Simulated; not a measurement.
**CdF2: one atom moved over a plane**

The task, for CdF2: map the energy of atom 1 (Cd) over a plane.

Method: DFT LDA, scalar-relativistic, plane waves, PAW.

### Step 1. The structure to begin with

Symmetry: Fm-3m, No. 225, cubic system. The conventional cell has a = 5.388 Å, b = 5.388 Å, c = 5.388 Å, α = 90.00°, β = 90.00°, γ = 90.00°. Cd (site symmetry m-3m) is surrounded by 8 F at 2.33 Å. F (site symmetry -43m) is surrounded by 4 Cd at 2.33 Å.

Coordinates:

```
CELL_PARAMETERS angstrom
0.00000 2.69400 2.69400
2.69400 0.00000 2.69400
2.69400 2.69400 0.00000
ATOMIC_POSITIONS crystal
Cd 0.00000 0.00000 0.00000
F 0.25000 0.25000 0.25000
F 0.75000 0.75000 0.75000
```

The cell is taken as given, not relaxed at this level.

### Step 2. The reference cell

Reference values: F = -9706.3152 eV; pressure -5.70 GPa; largest force 0.000 eV/Å; gap on the mesh 2.81 eV. It was computed beforehand with the settings of the runs below.

### Step 3. The scan: one atom moved over a plane

Atom 1 (Cd) is moved by p along (0.000, 1.000, 0.000) and q along (0.000, 0.000, 1.000) (Å), all else fixed; its images in the other cells move with it. Points alike by symmetry are run once.

### Step 4. Point p = -0.600, q = -0.600

Contents of input.yaml:

```yaml
crystal:
  lattice:
    - [0.0, 2.694, 2.694]
    - [2.694, 0.0, 2.694]
    - [2.694, 2.694, 0.0]
  atoms:
    - { symbol: Cd, position: [-0.2227171492, 0.0, 0.0] }
    - { symbol: F, position: [0.25, 0.25, 0.25] }
    - { symbol: F, position: [0.75, 0.75, 0.75] }
basis:
  ecutwfc: 420
kpoints:
  mp_grid: { grid: [8, 8, 8] }
hamiltonian:
  xc: lda
scf:
  occupations: { method: gaussian, width: 0.05 }
output:
  forces: true
  stress: true
  eigenvalues: true
```

The program printed, shortened:

```text
Warning: RAYON_NUM_THREADS=1 ignored (pool sized by the plan → 1); use --threads N
[...]
Pseudopotentials: kind: paw
Pseudopotential: Cd, paw, valence charge 20, recommended cutoff 420 eV (normal), Cd.paw
Pseudopotential: F, paw, valence charge 7, recommended cutoff 420 eV (normal), F.paw
Functional definition: SPW92
[...]
Crystal: 3 atoms, lattice volume = 39.104 Å³
Basis set: ecut = 420 eV, 749 PW (Γ)
Bands: 21, of which v1, the nominal top of the filled ones, is band 17 counted from 1 (16 counted from 0)
Symmetry: 4 space group operations
Space group: Imm2 (ITA 44), of the structure as read, at distance tolerance 3.4e-5 Å
k-points: 95 of 512 (time reversal used)
[...]
SCF iter   1: F=—  HF=-9702.505836 eV  |F-HF|=—  |Δ(HF+E_count)|=         —  Δρ=2.05e-2  dr2=1.16e-1  ethr=1.77e-3  ⟨swp⟩=6.6  Hψ=9562  notcnv=0
[...]
SCF iter   6: F=-9702.471720 eV  HF=-9702.471720 eV  |F-HF|=1.11e-8  |Δ(HF+E_count)|=   2.09e-7  Δρ=1.50e-5  dr2=2.45e-8  ethr=2.94e-10  ⟨swp⟩=5.0  Hψ=8252  notcnv=0
[...]
SCF converged after 6 iterations
Free energy (F): -9702.471720 eV
[...]
E sigma→0 (E₀):  -9702.471720 eV
Fermi energy:    8.432452 eV
[...]
--- Forces (eV/Å), atoms counted from 1 ---
  atom   1  Cd     0.00000000     9.84133466     9.84133466
  atom   2  F      9.26518790    -4.92065749    -4.92065749
  atom   3  F     -9.26518790    -4.92065749    -4.92065749
[...]
--- Stress (GPa, compression-positive) ---
       99.404204       0.000000      -0.000000
        0.000000      26.792005      30.709732
       -0.000000      30.709732      26.792005
  P = ⅓ Tr σ = 50.9961 GPa (509.961 kbar)
--- Band table (eV; the first three rows and the last of 95) ---
  k-point 0: bands = ["-91.9911", "-53.2593", "-53.2386", "-53.2147", "-15.2997", "-14.4606", "-0.2431", "-0.0604", "0.0107", "0.6766", "0.8563", "3.8897", "4.8712", "5.7987", "5.8776", "6.1448", "6.5107", "9.2709", "18.1616", "20.3219", "20.5894"]
[...]
```

It took 10 s on 1 thread of an Arm CPU, shared host; peak memory 0.34 GiB.

### Step 5. At p = -0.600, q = 0.000

input.yaml, as its differences from that of step 4:

```diff
@@ -6,3 +6,3 @@
   atoms:
-    - { symbol: Cd, position: [-0.2227171492, 0.0, 0.0] }
+    - { symbol: Cd, position: [-0.1113585746, 0.1113585746, -0.1113585746] }
     - { symbol: F, position: [0.25, 0.25, 0.25] }
```

The program printed, shortened:

```text
Warning: RAYON_NUM_THREADS=1 ignored (pool sized by the plan → 1); use --threads N
[...]
Pseudopotentials: kind: paw
Pseudopotential: Cd, paw, valence charge 20, recommended cutoff 420 eV (normal), Cd.paw
Pseudopotential: F, paw, valence charge 7, recommended cutoff 420 eV (normal), F.paw
Functional definition: SPW92
[...]
Crystal: 3 atoms, lattice volume = 39.104 Å³
Basis set: ecut = 420 eV, 749 PW (Γ)
Bands: 21, of which v1, the nominal top of the filled ones, is band 17 counted from 1 (16 counted from 0)
Symmetry: 8 space group operations
Space group: I4mm (ITA 107), of the structure as read, at distance tolerance 3.4e-5 Å
k-points: 59 of 512 (time reversal used)
[...]
SCF iter   1: F=—  HF=-9705.583051 eV  |F-HF|=—  |Δ(HF+E_count)|=         —  Δρ=2.15e-2  dr2=1.31e-1  ethr=1.77e-3  ⟨swp⟩=5.8  Hψ=5184  notcnv=0
[...]
SCF iter   6: F=-9705.544152 eV  HF=-9705.544152 eV  |F-HF|=4.66e-10  |Δ(HF+E_count)|=   2.91e-8  Δρ=8.13e-6  dr2=7.97e-9  ethr=2.94e-10  ⟨swp⟩=5.0  Hψ=4937  notcnv=0
[...]
SCF converged after 6 iterations
Free energy (F): -9705.544152 eV
[...]
E sigma→0 (E₀):  -9705.544152 eV
Fermi energy:    7.961837 eV
[...]
--- Forces (eV/Å), atoms counted from 1 ---
  atom   1  Cd    -0.00000000     2.46422380     0.00000000
  atom   2  F      0.00000000    -1.23207814    -0.00000000
  atom   3  F      0.00000000    -1.23207814     0.00000000
[...]
--- Stress (GPa, compression-positive) ---
       16.970357      -0.000000       0.000000
       -0.000000       1.404462       0.000000
        0.000000       0.000000      16.970357
  P = ⅓ Tr σ = 11.7817 GPa (117.817 kbar)
--- Band table (eV; the first three rows and the last of 59) ---
  k-point 0: bands = ["-91.9622", "-53.2526", "-53.1127", "-53.1127", "-14.7580", "-13.7312", "0.1891", "0.1891", "0.9152", "1.2587", "1.7520", "4.8319", "4.8319", "5.0636", "5.0636", "5.5134", "5.6955", "9.0692", "18.5147", "19.5536", "19.5536"]
[...]
```

It took 6.4 s on 1 thread of an Arm CPU, shared host; peak memory 0.32 GiB.

### Step 6. p = -0.600, q = -0.300

input.yaml, as its differences from that of step 5:

```diff
@@ -6,3 +6,3 @@
   atoms:
-    - { symbol: Cd, position: [-0.1113585746, 0.1113585746, -0.1113585746] }
+    - { symbol: Cd, position: [-0.1670378619, 0.0556792873, -0.0556792873] }
     - { symbol: F, position: [0.25, 0.25, 0.25] }
```

The program printed, shortened:

```text
[...]
SCF converged after 6 iterations
Free energy (F): -9704.769536 eV
[...]
E sigma→0 (E₀):  -9704.769536 eV
Fermi energy:    8.049250 eV
[...]
--- Forces (eV/Å), atoms counted from 1 ---
  atom   1  Cd     0.00000000     4.30423092     5.18722115
  atom   2  F      3.52668535    -2.15211291    -2.59362481
  atom   3  F     -3.52668535    -2.15211291    -2.59362481
[...]
--- Stress (GPa, compression-positive) ---
       37.194501       0.000000       0.000000
        0.000000       7.716957      16.306732
        0.000000      16.306731      21.624149
  P = ⅓ Tr σ = 22.1785 GPa (221.785 kbar)
--- Band table (eV; the first three rows and the last of 150) ---
  k-point 0: bands = ["-91.9557", "-53.2353", "-53.1392", "-53.1214", "-14.8999", "-13.9368", "0.0852", "0.1319", "0.5915", "1.1379", "1.3714", "4.5225", "4.9917", "5.3423", "5.3713", "5.7573", "5.8365", "9.0906", "18.3063", "19.7919", "19.9473"]
[...]
```

It took 16 s on 1 thread of an Arm CPU, shared host; peak memory 0.38 GiB.

### Step 7. Point p = -0.300, q = 0.000

input.yaml, as its differences from that of step 6:

```diff
@@ -6,3 +6,3 @@
   atoms:
-    - { symbol: Cd, position: [-0.1670378619, 0.0556792873, -0.0556792873] }
+    - { symbol: Cd, position: [-0.0556792873, 0.0556792873, -0.0556792873] }
     - { symbol: F, position: [0.25, 0.25, 0.25] }
```

The program printed, shortened:

```text
Warning: RAYON_NUM_THREADS=1 ignored (pool sized by the plan → 1); use --threads N
[...]
Pseudopotentials: kind: paw
Pseudopotential: Cd, paw, valence charge 20, recommended cutoff 420 eV (normal), Cd.paw
Pseudopotential: F, paw, valence charge 7, recommended cutoff 420 eV (normal), F.paw
Functional definition: SPW92
[...]
Crystal: 3 atoms, lattice volume = 39.104 Å³
Basis set: ecut = 420 eV, 749 PW (Γ)
Bands: 21, of which v1, the nominal top of the filled ones, is band 17 counted from 1 (16 counted from 0)
Symmetry: 8 space group operations
Space group: I4mm (ITA 107), of the structure as read, at distance tolerance 3.4e-5 Å
k-points: 59 of 512 (time reversal used)
[...]
SCF iter   1: F=—  HF=-9706.166617 eV  |F-HF|=—  |Δ(HF+E_count)|=         —  Δρ=2.33e-2  dr2=1.52e-1  ethr=1.77e-3  ⟨swp⟩=5.8  Hψ=5098  notcnv=0
[...]
SCF iter   6: F=-9706.121180 eV  HF=-9706.121180 eV  |F-HF|=5.46e-10  |Δ(HF+E_count)|=   1.95e-9  Δρ=7.14e-6  dr2=6.33e-9  ethr=2.94e-10  ⟨swp⟩=4.8  Hψ=4861  notcnv=0
[...]
SCF converged after 6 iterations
Free energy (F): -9706.121180 eV
[...]
E sigma→0 (E₀):  -9706.121180 eV
Fermi energy:    7.497391 eV
[...]
--- Forces (eV/Å), atoms counted from 1 ---
  atom   1  Cd    -0.00000000     1.30339560     0.00000000
  atom   2  F      0.00000000    -0.65165536    -0.00000000
  atom   3  F      0.00000000    -0.65165536     0.00000000
[...]
--- Stress (GPa, compression-positive) ---
        0.095991      -0.000000       0.000000
       -0.000000      -3.135009       0.000000
        0.000000       0.000000       0.095991
  P = ⅓ Tr σ = -0.9810 GPa (-9.810 kbar)
--- Band table (eV; the first three rows and the last of 59) ---
  k-point 0: bands = ["-92.0722", "-53.2827", "-53.2411", "-53.2411", "-14.5411", "-13.4080", "0.2915", "0.2915", "0.5039", "1.4869", "1.6911", "4.9547", "4.9547", "5.2792", "5.4332", "5.4332", "5.5567", "8.8593", "18.3533", "18.6454", "18.6454"]
[...]
```

It took 6.2 s on 1 thread of an Arm CPU, shared host; peak memory 0.32 GiB.

### Step 8. At p = -0.300, q = -0.300

input.yaml, as its differences from that of step 7:

```diff
@@ -6,3 +6,3 @@
   atoms:
-    - { symbol: Cd, position: [-0.0556792873, 0.0556792873, -0.0556792873] }
+    - { symbol: Cd, position: [-0.1113585746, 0.0, 0.0] }
     - { symbol: F, position: [0.25, 0.25, 0.25] }
```

The program printed, shortened:

```text
[...]
SCF converged after 6 iterations
Free energy (F): -9705.778779 eV
[...]
E sigma→0 (E₀):  -9705.778779 eV
Fermi energy:    7.581776 eV
[...]
--- Forces (eV/Å), atoms counted from 1 ---
  atom   1  Cd     0.00000000     2.29007368     2.29007368
  atom   2  F      1.37006221    -1.14502647    -1.14502647
  atom   3  F     -1.37006221    -1.14502647    -1.14502647
[...]
--- Stress (GPa, compression-positive) ---
        9.480809       0.000000      -0.000000
        0.000000       3.161303       8.779998
       -0.000000       8.779998       3.161303
  P = ⅓ Tr σ = 5.2678 GPa (52.678 kbar)
--- Band table (eV; the first three rows and the last of 95) ---
  k-point 0: bands = ["-92.0354", "-53.2415", "-53.2335", "-53.2001", "-14.6383", "-13.5531", "0.2085", "0.3437", "0.3795", "1.4030", "1.5407", "4.8579", "5.1609", "5.3739", "5.3756", "5.5351", "5.5710", "8.9001", "18.2291", "18.9595", "19.0928"]
[...]
```

It took 9.8 s on 1 thread of an Arm CPU, shared host; peak memory 0.34 GiB.

### Step 9. The scan collected

Energy above the undisturbed cell in eV/cell; points alike by symmetry are filled in, and a dash was not computed:

```
 p \ q  -0.600  -0.300  0.000  0.300  0.600
-0.600   3.844   1.546  0.771  1.546  3.844
-0.300   1.546   0.536  0.194  0.536  1.546
 0.000   0.771   0.194  0.000  0.194  0.771
 0.300   1.546   0.536  0.194  0.536  1.546
 0.600   3.844   1.546  0.771  1.546  3.844
```

Pressure in GPa:

| p \ q | -0.600 | -0.300 | 0.000 | 0.300 | 0.600 |
| --- | --- | --- | --- | --- | --- |
| -0.600 | 51.0 | 22.2 | 11.8 | 22.2 | 51.0 |
| -0.300 | 22.2 | 5.3 | -1.0 | 5.3 | 22.2 |
| 0.000 | 11.8 | -1.0 | -5.7 | -1.0 | 11.8 |
| 0.300 | 22.2 | 5.3 | -1.0 | 5.3 | 22.2 |
| 0.600 | 51.0 | 22.2 | 11.8 | 22.2 | 51.0 |

Gap on the mesh in eV:

| p \ q | -0.600 | -0.300 | 0.000 | 0.300 | 0.600 |
| --- | --- | --- | --- | --- | --- |
| -0.600 | 1.68 | 2.08 | 2.22 | 2.08 | 1.68 |
| -0.300 | 2.08 | 2.64 | 2.72 | 2.64 | 2.08 |
| 0.000 | 2.22 | 2.72 | 2.81 | 2.72 | 2.22 |
| 0.300 | 2.08 | 2.64 | 2.72 | 2.64 | 2.08 |
| 0.600 | 1.68 | 2.08 | 2.22 | 2.08 | 1.68 |

### Step 10. What came out

```
                         quantity                                       value
                    highest point  3.844 eV/cell at (p, q) = (-0.600, -0.600)
lowest point away from the origin            0.194 eV/cell at (-0.300, 0.000)
```

**Reading.** The undisturbed cell is the lowest computed point. The gap on the mesh runs from 1.68 to 2.81 eV over the map.

The gaps are Kohn-Sham values of a semilocal functional, not quasiparticle or optical gaps. Such gaps usually fall short of the measured ones.
